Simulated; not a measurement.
# CaWO4: the structure under pressure, part 2 of 3

Aim: for CaWO4, follow the structure under pressure.

DFT PBE, scalar-relativistic, plane waves, PAW.

## (3) Relaxing cell and atoms: 14 GPa

The input, input.yaml:

```yaml
crystal:
  lattice:
    - [-2.6223985, 2.6223985, 5.69065]
    - [2.6223985, -2.6223985, 5.69065]
    - [2.6223985, 2.6223985, -5.69065]
  atoms:
    - { symbol: Ca, position: [0.75, 0.25, 0.5] }
    - { symbol: Ca, position: [0.0, 0.0, 0.0] }
    - { symbol: W, position: [0.25, 0.75, 0.5] }
    - { symbol: W, position: [0.5, 0.5, 0.0] }
    - { symbol: O, position: [0.09499, 0.98566, 0.41337] }
    - { symbol: O, position: [0.73566, 0.82229, 0.39067] }
    - { symbol: O, position: [0.57229, 0.68162, 0.58663] }
    - { symbol: O, position: [0.43162, 0.34499, 0.60933] }
    - { symbol: O, position: [0.65501, 0.26434, 0.08663] }
    - { symbol: O, position: [0.01434, 0.42771, 0.10933] }
    - { symbol: O, position: [0.17771, 0.56838, 0.91337] }
    - { symbol: O, position: [0.31838, 0.90501, 0.89067] }
scf:
  occupations: { method: fixed }
output:
  forces: true
  stress: true
  eigenvalues: true
kpoints:
  mp_grid: { grid: [6, 6, 6] }
hamiltonian:
  xc: pbe
relax:
  f_tol: 0.005
  max_steps: 60
  cell: { stress_tol: 0.03, p_target: 14.0 }
```

Run with:

```console
$ dft run input.yaml --threads 8 --pin off --max-ram 16384MiB --backend cpu --events-out ev --progress --plain --runs-dir out
```

Log:

```text
Warning: RAYON_NUM_THREADS=8 ignored (pool sized by the plan → 8); use --threads N
Engine: dft, x86_64-unknown-linux-gnu
Pseudopotentials: kind: paw
Pseudopotential: Ca, paw, valence charge 10, recommended cutoff 420 eV (normal), Ca.paw
Pseudopotential: W, paw, valence charge 14, recommended cutoff 420 eV (normal), W.paw
Pseudopotential: O, paw, valence charge 6, recommended cutoff 420 eV (normal), O.paw
Functional definition: PBE
  parameter kappa = 0.804
  parameter beta = 0.06672455060314922
  exchange = pbe_x(kappa = kappa, mu = beta*pi^2/3)
  correlation = pbe_c(beta = beta)
Crystal: 12 atoms, lattice volume = 156.538 Å³
Basis set: ecut = 420 eV, 3067 PW (Γ), exchange–correlation on 96×96×96 points (8 copies of the dense FFT grid, shifted against one another)
Bands: 60, of which v1, the nominal top of the filled ones, is band 48 counted from 1 (47 counted from 0)
Symmetry: 8 space group operations
Space group: I41/a (ITA 88), of the structure as read, at distance tolerance 5.4e-5 Å
k-points: 36 of 216
Non-local potential: Ca, projectors of the file, l = 0: 3, l = 1: 2, l = 2: 2
Non-local potential: W, projectors of the file, l = 0: 3, l = 1: 2, l = 2: 2, l = 3: 1
Non-local potential: O, projectors of the file, l = 0: 2, l = 1: 2, l = 2: 1
PAW form: soft (Blöchl's): semilocal exchange-correlation on the pseudo side does not see the compensation charge
PAW one-centre angular grid: Ca, 110 points (default); XC on 64 Gauss nodes
PAW one-centre angular grid: W, 590 points (default); XC on 64 Gauss nodes
PAW one-centre angular grid: O, 110 points (default); XC on 64 Gauss nodes
Initial density: superposition of atomic densities (neutral atoms: chi_scale 0, normalization atom), corrected by the library's trained network
Initial wavefunctions: pseudopotential atomic-orbital guess
Functional: x = pbe(κ = 0.804, μ = 0.2195149727645171), c = pbe(β = 0.06672455060314922)
SCF iter   1: F=—  HF=-28954.741550 eV  |F-HF|=—  |Δ(HF+E_count)|=         —  Δρ=1.23e-3  dr2=8.87e-4  ethr=1.77e-3  ⟨swp⟩=5.1  Hψ=7890  notcnv=0  defer=347
preconditioner: auto → Resta (q_TF=auto, 2.515 Å⁻¹)  ε∞=4.3  [insulator: Δε(μ)=4.441 eV  Ē_g=14.273 eV  n_scr=36 (ndim 8)  ℏωp=25.9 eV  f_vac=0.041  ε∞_Penn≈4.3]
SCF iter   2: F=—  HF=-28954.742679 eV  |F-HF|=—  |Δ(HF+E_count)|=   1.13e-3  Δρ=6.77e-4  dr2=2.25e-4  ethr=9.24e-7  ⟨swp⟩=2.4  Hψ=4315  notcnv=0  defer=360
SCF iter   3: F=—  HF=-28954.743300 eV  |F-HF|=—  |Δ(HF+E_count)|=   6.21e-4  Δρ=2.89e-4  dr2=7.52e-5  ethr=2.35e-7  ⟨swp⟩=2.0  Hψ=2965  notcnv=0  defer=356
SCF iter   4: F=—  HF=-28954.743307 eV  |F-HF|=—  |Δ(HF+E_count)|=   6.47e-6  Δρ=5.55e-5  dr2=2.57e-6  ethr=7.83e-8  ⟨swp⟩=2.1  Hψ=2936  notcnv=0  defer=312
SCF iter   5: F=—  HF=-28954.743310 eV  |F-HF|=—  |Δ(HF+E_count)|=   3.20e-6  Δρ=1.71e-5  dr2=2.70e-7  ethr=2.67e-9  ⟨swp⟩=2.0  Hψ=3239  notcnv=0  defer=313
SCF iter   6: F=-28954.743310 eV  HF=-28954.743310 eV  |F-HF|=3.35e-8  |Δ(HF+E_count)|=   8.79e-8  Δρ=5.17e-6  dr2=3.26e-8  ethr=1.04e-10  ⟨swp⟩=15.3  Hψ=12506  notcnv=0
SCF 1 converged in 6 iterations: F = -28954.743310 eV  dr2 = 3.26e-8
relax step   1: F+E_penalty+E_count = -28954.74331023 eV  Δ(F+E_penalty+E_count) = +0.000e0 eV  max|allowed force component| = 1.317e0 eV/Å  Δτ_max = 0.0000 Å  P = +10.269 GPa  Ω = 156.538 Å³  (6 SCF iters, dr2 threshold 1.00e-7 eV, accepted)
Crystal: 12 atoms, lattice volume = 135.857 Å³
Basis set: ecut = 420 eV, 2615 PW (Γ), exchange–correlation on 96×96×96 points (8 copies of the dense FFT grid, shifted against one another)
Initial density: handed on by an earlier stage of this run
Initial wavefunctions: those handed on with the density
iter 1 solved again at ethr=2.15e-3 eV; its pass at ethr=3.10e-3 eV (dr2=2.06e0 eV) is discarded
SCF iter   1: F=—  HF=-28954.118638 eV  |F-HF|=—  |Δ(HF+E_count)|=         —  Δρ=2.65e-2  dr2=2.07e0  ethr=2.15e-3  ⟨swp⟩=1.0  Hψ=9967  notcnv=0  defer=288
preconditioner: auto → Resta (q_TF=auto, 2.575 Å⁻¹)  ε∞=4.7  [insulator: Δε(μ)=4.503 eV  Ē_g=14.536 eV  n_scr=36 (ndim 8)  ℏωp=27.8 eV  f_vac=0.007  ε∞_Penn≈4.7]
SCF iter   2: F=—  HF=-28953.696557 eV  |F-HF|=—  |Δ(HF+E_count)|=   4.22e-1  Δρ=1.25e-2  dr2=2.30e-1  ethr=2.15e-3  ⟨swp⟩=2.9  Hψ=2927  notcnv=0  defer=323
SCF iter   3: F=—  HF=-28953.640071 eV  |F-HF|=—  |Δ(HF+E_count)|=   5.65e-2  Δρ=5.11e-3  dr2=7.50e-2  ethr=2.40e-4  ⟨swp⟩=2.2  Hψ=3009  notcnv=0  defer=355
SCF iter   4: F=—  HF=-28953.619842 eV  |F-HF|=—  |Δ(HF+E_count)|=   2.02e-2  Δρ=1.67e-3  dr2=5.00e-3  ethr=7.82e-5  ⟨swp⟩=2.9  Hψ=3162  notcnv=0  defer=358
SCF iter   5: F=—  HF=-28953.619691 eV  |F-HF|=—  |Δ(HF+E_count)|=   1.51e-4  Δρ=3.69e-4  dr2=1.67e-4  ethr=5.21e-6  ⟨swp⟩=2.8  Hψ=3547  notcnv=0  defer=360
SCF iter   6: F=—  HF=-28953.619810 eV  |F-HF|=—  |Δ(HF+E_count)|=   1.19e-4  Δρ=7.35e-5  dr2=9.07e-6  ethr=1.74e-7  ⟨swp⟩=2.0  Hψ=2932  notcnv=0  defer=351
SCF iter   7: F=-28953.619825 eV  HF=-28953.619825 eV  |F-HF|=6.08e-7  |Δ(HF+E_count)|=   1.48e-5  Δρ=1.66e-5  dr2=3.61e-7  ethr=1.25e-9  ⟨swp⟩=14.5  Hψ=13529  notcnv=0
SCF 2 converged in 7 iterations: F = -28953.619825 eV  dr2 = 3.61e-7
relax step   2: F+E_penalty+E_count = -28953.61982520 eV  Δ(F+E_penalty+E_count) = +1.123e0 eV  max|allowed force component| = 2.005e-1 eV/Å  Δτ_max = 0.1049 Å  P = +22.364 GPa  Ω = 135.857 Å³  energy of the carried Pulay correction = +8.283e-2 eV  (7 SCF iters, dr2 threshold 1.20e-6 eV, accepted)
Crystal: 12 atoms, lattice volume = 143.210 Å³
Basis set: ecut = 420 eV, 2795 PW (Γ), exchange–correlation on 96×96×96 points (8 copies of the dense FFT grid, shifted against one another)
iter 1 solved again at ethr=2.46e-4 eV; its pass at ethr=3.10e-3 eV (dr2=2.37e-1 eV) is discarded
SCF iter   1: F=—  HF=-28954.505418 eV  |F-HF|=—  |Δ(HF+E_count)|=         —  Δρ=1.01e-2  dr2=2.38e-1  ethr=2.46e-4  ⟨swp⟩=1.0  Hψ=9971  notcnv=0  defer=288
preconditioner: auto → Resta (q_TF=auto, 2.552 Å⁻¹)  ε∞=4.7  [insulator: Δε(μ)=3.931 eV  Ē_g=13.980 eV  n_scr=36 (ndim 8)  ℏωp=27.1 eV  f_vac=0.039  ε∞_Penn≈4.7]
SCF iter   2: F=—  HF=-28954.459072 eV  |F-HF|=—  |Δ(HF+E_count)|=   4.63e-2  Δρ=4.93e-3  dr2=4.16e-2  ethr=2.46e-4  ⟨swp⟩=2.0  Hψ=2810  notcnv=0  defer=354
SCF iter   3: F=—  HF=-28954.449998 eV  |F-HF|=—  |Δ(HF+E_count)|=   9.07e-3  Δρ=2.44e-3  dr2=1.52e-2  ethr=4.33e-5  ⟨swp⟩=2.0  Hψ=2820  notcnv=0  defer=360
SCF iter   4: F=—  HF=-28954.446197 eV  |F-HF|=—  |Δ(HF+E_count)|=   3.80e-3  Δρ=5.87e-4  dr2=4.63e-4  ethr=1.59e-5  ⟨swp⟩=2.8  Hψ=2845  notcnv=0  defer=360
SCF iter   5: F=—  HF=-28954.446294 eV  |F-HF|=—  |Δ(HF+E_count)|=   9.76e-5  Δρ=1.41e-4  dr2=2.85e-5  ethr=4.83e-7  ⟨swp⟩=2.5  Hψ=3470  notcnv=0  defer=355
SCF iter   6: F=—  HF=-28954.446323 eV  |F-HF|=—  |Δ(HF+E_count)|=   2.90e-5  Δρ=3.87e-5  dr2=2.31e-6  ethr=2.96e-8  ⟨swp⟩=2.1  Hψ=3018  notcnv=0  defer=357
SCF iter   7: F=-28954.446328 eV  HF=-28954.446327 eV  |F-HF|=2.11e-7  |Δ(HF+E_count)|=   4.07e-6  Δρ=9.55e-6  dr2=1.40e-7  ethr=1.25e-9  ⟨swp⟩=13.0  Hψ=12274  notcnv=0
SCF 3 converged in 7 iterations: F = -28954.446328 eV  dr2 = 1.40e-7
relax step   3: F+E_penalty+E_count = -28954.44632770 eV  Δ(F+E_penalty+E_count) = -8.265e-1 eV  max|allowed force component| = 6.059e-2 eV/Å  Δτ_max = 0.0539 Å  P = +12.195 GPa  Ω = 143.210 Å³  energy of the carried Pulay correction = +5.206e-2 eV  (7 SCF iters, dr2 threshold 1.20e-6 eV, accepted)
[... 11 lines left out ...]
relax step   4: F+E_penalty+E_count = -28954.32190500 eV  Δ(F+E_penalty+E_count) = +1.244e-1 eV  max|allowed force component| = 4.007e-2 eV/Å  Δτ_max = 0.0130 Å  P = +14.086 GPa  Ω = 141.608 Å³  energy of the carried Pulay correction = +5.864e-2 eV  (6 SCF iters, dr2 threshold 1.20e-6 eV, accepted)
[... 9 lines left out ...]
relax step   5: F+E_penalty+E_count = -28954.31289159 eV  Δ(F+E_penalty+E_count) = +9.013e-3 eV  max|allowed force component| = 5.042e-3 eV/Å  Δτ_max = 0.0016 Å  P = +14.035 GPa  Ω = 141.496 Å³  energy of the carried Pulay correction = +5.910e-2 eV  (5 SCF iters, dr2 threshold 1.00e-7 eV, accepted)
[... 9 lines left out ...]
relax step   6: F+E_penalty+E_count = -28954.31205192 eV  Δ(F+E_penalty+E_count) = +8.397e-4 eV  max|allowed force component| = 2.140e-4 eV/Å  Δτ_max = 0.0006 Å  P = +13.999 GPa  Ω = 141.486 Å³  energy of the carried Pulay correction = +5.914e-2 eV  (5 SCF iters, dr2 threshold 3.72e-9 eV, accepted)
[... 12 lines left out ...]
relax step   7: F+E_penalty+E_count = -28954.27775564 eV  Δ(F+E_penalty+E_count) = +3.430e-2 eV  max|allowed force component| = 5.496e-4 eV/Å  Δτ_max = 0.0000 Å  P = +13.525 GPa  Ω = 141.486 Å³  stress off target by 5.15e-1 GPa  SCF on the basis re-selected at this cell (its energy is not comparable with the rows above)  (7 SCF iters)
[... 11 lines left out ...]
relax step   8: F+E_penalty+E_count = -28954.23568407 eV  Δ(F+E_penalty+E_count) = +4.207e-2 eV  max|allowed force component| = 7.577e-4 eV/Å  Δτ_max = 0.0033 Å  P = +14.019 GPa  Ω = 140.971 Å³  energy of the carried Pulay correction = +2.129e-3 eV  (5 SCF iters, dr2 threshold 6.63e-7 eV, accepted)
[... 9 lines left out ...]
relax step   9: F+E_penalty+E_count = -28954.23711577 eV  Δ(F+E_penalty+E_count) = -1.432e-3 eV  max|allowed force component| = 6.265e-4 eV/Å  Δτ_max = 0.0001 Å  P = +14.001 GPa  Ω = 140.988 Å³  energy of the carried Pulay correction = +2.059e-3 eV  (5 SCF iters, dr2 threshold 4.47e-9 eV, accepted)
iter 1 solved again at ethr=1.62e-8 eV; its pass at ethr=3.10e-3 eV (dr2=1.56e-5 eV) is discarded
SCF iter   1: F=—  HF=-28954.235086 eV  |F-HF|=—  |Δ(HF+E_count)|=         —  Δρ=3.52e-5  dr2=2.57e-7  ethr=1.62e-8  ⟨swp⟩=4.0  Hψ=14516  notcnv=0  defer=360
preconditioner: auto → Resta (q_TF=auto, 2.559 Å⁻¹)  ε∞=4.7  [insulator: Δε(μ)=4.050 eV  Ē_g=14.130 eV  n_scr=36 (ndim 8)  ℏωp=27.3 eV  f_vac=0.030  ε∞_Penn≈4.7]
SCF iter   2: F=—  HF=-28954.234818 eV  |F-HF|=—  |Δ(HF+E_count)|=   2.68e-4  Δρ=1.71e-5  dr2=8.73e-8  ethr=2.68e-10  ⟨swp⟩=2.0  Hψ=3039  notcnv=0  defer=326
SCF iter   3: F=—  HF=-28954.234818 eV  |F-HF|=—  |Δ(HF+E_count)|=   1.02e-7  Δρ=7.59e-6  dr2=1.24e-8  ethr=9.09e-11  ⟨swp⟩=2.2  Hψ=2586  notcnv=0  defer=327
SCF iter   4: F=—  HF=-28954.234818 eV  |F-HF|=—  |Δ(HF+E_count)|=   2.58e-8  Δρ=6.61e-7  dr2=1.91e-10  ethr=1.29e-11  ⟨swp⟩=2.0  Hψ=3020  notcnv=0  defer=327
SCF iter   5: F=-28954.234818 eV  HF=-28954.234818 eV  |F-HF|=3.64e-12  |Δ(HF+E_count)|=  2.40e-10  Δρ=8.73e-8  dr2=8.54e-12  ethr=1.00e-12  ⟨swp⟩=14.6  Hψ=12563  notcnv=0
SCF 10 converged in 5 iterations: F = -28954.234818 eV  dr2 = 8.54e-12
relax step  10: F+E_penalty+E_count = -28954.23481823 eV  Δ(F+E_penalty+E_count) = +2.298e-3 eV  max|allowed force component| = 6.444e-4 eV/Å  Δτ_max = 0.0000 Å  P = +13.984 GPa  Ω = 140.988 Å³  stress off target by 2.57e-2 GPa  SCF on the basis re-selected at this cell (its energy is not comparable with the rows above)  (5 SCF iters)
basis re-selected at this cell: Δ(F+E_penalty+E_count) = +2.298e-3 eV, ΔP = -0.017 GPa vs the last step (what re-selecting the basis moved, of the pressure what is left beyond the Pulay correction that the steps carried, after the strain that the cell walked since its last selection, with what the two solves' SCF thresholds leave and, on support functions, any second-order correction that the steps lacked; it is no measure of the basis error at this ecutwfc). This SCF's stress stands 2.57e-2 GPa from its target on what of the cell is left free (relax.cell.stress_tol is 3.00e-2 GPa) and its largest allowed force component is 6.44e-4 eV/Å (relax.f_tol is 5.00e-3 eV/Å): within both
SCF converged after 5 iterations
Free energy (F): -28954.234818 eV
Harris-Foulkes:  -28954.234818 eV  (|F-HF|=3.64e-12)
Internal energy: -28954.234818 eV  (E = F + TS)
E sigma→0 (E₀):  -28954.234818 eV
Fermi energy:    8.783545 eV
--- Per-component energies (eV) ---
  E_band       = -658.494419
  E_kinetic    = 2868.957765
  E_local      = -5899.234648  (includes V_loc(G=0)·N_el)
  E_nonlocal   = 511.413689
  E_hartree    = 2051.091250
  E_xc         = -1402.176593
  E_vxc        = -1577.441574  (∫ρ·V_xc dr)
  E_paw        = -20106.627224  (= ΣΔE_a)
  E_vpaw       = -664.391773  (= ΣTr[D̂ρ^β])
  E_aug_tail   = 0.019694  (compensation charges beyond the density's cutoff)
  E_ewald      = -6977.678752
  E_smearing   = -0.000000  (= −TS)
  E_closure    = 0.000000  (closes the sum)
  Σ components = -28954.234818   (vs F -28954.234818, Δ=0.00e0)
--- Forces (eV/Å), atoms counted from 1 ---
  atom   1  Ca     0.00000000     0.00000000     0.00000000
  atom   2  Ca     0.00000000     0.00000000     0.00000000
  atom   3  W      0.00000000     0.00000000     0.00000000
  atom   4  W      0.00000000     0.00000000     0.00000000
  atom   5  O      0.00041388    -0.00048576    -0.00064436
  atom   6  O      0.00048576     0.00041388    -0.00064436
  atom   7  O     -0.00041388     0.00048576    -0.00064436
  atom   8  O     -0.00048576    -0.00041388    -0.00064436
  atom   9  O     -0.00041388     0.00048576     0.00064436
  atom  10  O     -0.00048576    -0.00041388     0.00064436
  atom  11  O      0.00041388    -0.00048576     0.00064436
  atom  12  O      0.00048576     0.00041388     0.00064436
  max |Σ_I F_I| component: 3.04e-18 eV/Å
--- Stress (GPa, compression-positive) ---
       13.989509       0.000000      -0.000000
       -0.000000      13.989509       0.000000
        0.000000       0.000000      13.974299
  P = ⅓ Tr σ = 13.9844 GPa (139.844 kbar)
--- Band table (eV; the first three rows and the last of 36) ---
  k-point 0: bands = ["-64.8955", "-64.8940", "-29.3558", "-29.3449", "-29.3449", "-29.3321", "-29.3321", "-29.3074", "-28.1803", "-28.1500", "-9.9320", "-9.6098", "-9.6098", "-9.5985", "-9.5985", "-9.2722", "-8.9539", "-7.5396", "-7.4414", "-7.1998", "-7.1998", "-7.1474", "-7.1474", "-7.0806", "3.7280", "3.9974", "4.1166", "4.1166", "4.2945", "4.5635", "4.8989", "5.2460", "5.7150", "5.7150", "5.9302", "6.2412", "6.5918", "6.5918", "7.1860", "7.3545", "7.3545", "7.5632", "7.5632", "7.5861", "8.2345", "8.4141", "8.7818", "8.7818", "12.8341", "13.2468", "13.4380", "13.5723", "15.2654", "15.2654", "15.3542", "15.3848", "15.3848", "15.4878", "16.2858", "16.7049"]
  k-point 1: bands = ["-64.8954", "-64.8941", "-29.3560", "-29.3464", "-29.3442", "-29.3337", "-29.3296", "-29.3083", "-28.1773", "-28.1518", "-9.9333", "-9.7688", "-9.6600", "-9.6194", "-9.5644", "-9.2574", "-8.5732", "-7.6265", "-7.3734", "-7.3674", "-7.2693", "-7.2332", "-7.1060", "-7.0052", "3.7761", "3.8232", "4.1491", "4.3515", "4.5672", "4.7673", "5.0155", "5.2538", "5.3970", "5.5694", "5.7999", "6.2701", "6.5059", "6.6976", "7.0234", "7.2289", "7.4587", "7.5131", "7.7199", "7.7218", "8.3041", "8.3138", "8.5075", "8.6638", "12.8985", "13.3007", "13.4336", "13.5528", "14.8512", "15.0446", "15.3490", "15.5140", "15.7855", "15.9207", "16.5126", "16.8494"]
  k-point 2: bands = ["-64.8952", "-64.8944", "-29.3557", "-29.3500", "-29.3420", "-29.3366", "-29.3237", "-29.3115", "-28.1711", "-28.1572", "-9.9082", "-9.8062", "-9.7596", "-9.6284", "-9.4616", "-9.2677", "-8.0166", "-7.9566", "-7.7280", "-7.4001", "-7.3457", "-7.2309", "-6.9966", "-6.9138", "3.8500", "4.0621", "4.1593", "4.5753", "4.6047", "4.8677", "5.1867", "5.3088", "5.4426", "5.4587", "5.7528", "6.1370", "6.6429", "6.8879", "6.9196", "7.0127", "7.4087", "7.5922", "7.6146", "7.7798", "7.9229", "8.1184", "8.4412", "8.4799", "12.9461", "13.1434", "13.4027", "13.5396", "14.6041", "14.9525", "15.3710", "15.7330", "15.8616", "16.1872", "16.8527", "17.1106"]
  k-point 35: bands = ["-64.8948", "-64.8948", "-29.3529", "-29.3529", "-29.3322", "-29.3322", "-29.3240", "-29.3240", "-28.1645", "-28.1645", "-9.8431", "-9.8431", "-9.7937", "-9.7937", "-9.2893", "-9.2893", "-7.8812", "-7.8812", "-7.5093", "-7.5093", "-7.4676", "-7.4676", "-6.9177", "-6.9177", "3.7556", "3.7556", "4.4448", "4.4448", "4.8143", "4.8143", "5.0982", "5.0982", "5.1810", "5.1810", "6.3983", "6.3983", "6.4141", "6.4141", "6.6451", "6.6451", "7.2239", "7.2239", "8.2439", "8.2439", "8.3287", "8.3287", "8.7835", "8.7835", "12.9896", "12.9896", "13.3165", "13.3165", "14.7675", "14.7675", "15.9624", "15.9624", "16.2139", "16.2139", "16.6613", "16.6613"]
--- Relaxed structure (8 steps of the walk, 8 accepted, 2 SCFs on fresh bases) ---
  F+E_penalty+E_count = -28954.23481823 eV   max|allowed force component| = 6.444e-4 eV/Å   (the final SCF, on the basis selected at the relaxed cell)
  cell:  # Å, volume = 140.9883 Å³
    - [-2.548669039955182, 2.548669039955182, 5.42620639736493]
    - [2.548669039955182, -2.548669039955182, 5.42620639736493]
    - [2.548669039955182, 2.548669039955182, -5.42620639736493]
  atoms:
    - { symbol: Ca, position: [0.75, 0.25, 0.5] }
    - { symbol: Ca, position: [7.052257671916853e-19, 3.133737518792343e-19, 9.947840899792192e-19] }
    - { symbol: W, position: [0.25, 0.75, 0.5] }
    - { symbol: W, position: [0.5, 0.5, 9.947840899792197e-19] }
    - { symbol: O, position: [0.09853171186205961, 1.008605660699389, 0.4267700315855875] }
    - { symbol: O, position: [0.7586056606993892, 0.8318356291138017, 0.4100739488373294] }
    - { symbol: O, position: [0.5818356291138016, 0.6717616802764723, 0.5732299684144126] }
    - { symbol: O, position: [0.4217616802764723, 0.3485317118620598, 0.5899260511626708] }
    - { symbol: O, position: [0.6514682881379401, 0.24139433930061083, 0.07322996841441248] }
    - { symbol: O, position: [-0.008605660699389145, 0.41816437088619846, 0.08992605116267069] }
    - { symbol: O, position: [0.16816437088619848, 0.5782383197235278, 0.9267700315855876] }
    - { symbol: O, position: [0.32823831972352774, 0.9014682881379403, 0.9100739488373294] }
```

Run time: 15 s. Hardware: 8 threads of Intel Xeon 6975P-C (Granite Rapids), shared host; peak memory 0.94 GiB.

Relaxation path:

| step | E - E(step 1) (eV/cell) | largest force component (eV/Å) | pressure (GPa) | volume (Å³) |
| --- | --- | --- | --- | --- |
| 1 | 0.0000 | 1.3175 | 10.27 | 156.54 |
| 2 | 1.1235 | 0.2005 | 22.36 | 135.86 |
| 3 | 0.2970 | 0.0606 | 12.19 | 143.21 |
| 4 | 0.4214 | 0.0401 | 14.09 | 141.61 |
| 5 | 0.4304 | 0.0050 | 14.03 | 141.50 |
| 6 | 0.4313 | 0.0002 | 14.00 | 141.49 |
| 7 | 0.4656 | 0.0006 | 13.52 | 141.49 |
| 8 | 0.5076 | 0.0008 | 14.02 | 140.97 |
| 9 | 0.5062 | 0.0006 | 14.00 | 140.99 |
| 10 | 0.5085 | 0.0006 | 13.98 | 140.99 |

Step 1 is the start. Steps 7, 10 each repeat the geometry before them on a plane-wave basis chosen anew, so the energy can jump there without any move.

Lengths and angles in the start's conventional setting:

«Before» is this run's own start.

|  | before | after | change |
| --- | --- | --- | --- |
| a (Å) | 5.245 | 5.097 | -2.8 % |
| b (Å) | 5.245 | 5.097 | -2.8 % |
| c (Å) | 11.381 | 10.852 | -4.6 % |
| volume (Å³/atom) | 13.04 | 11.75 | -9.9 % |
| shortest distance (Å) | 1.763 | 1.792 | +1.7 % |
| space group (0.01 Å) | I4_1/a | I4_1/a | same |

The run keeps the 8 symmetry operations of the start, so it could not have lowered the symmetry.

[end of part 2 of 3]
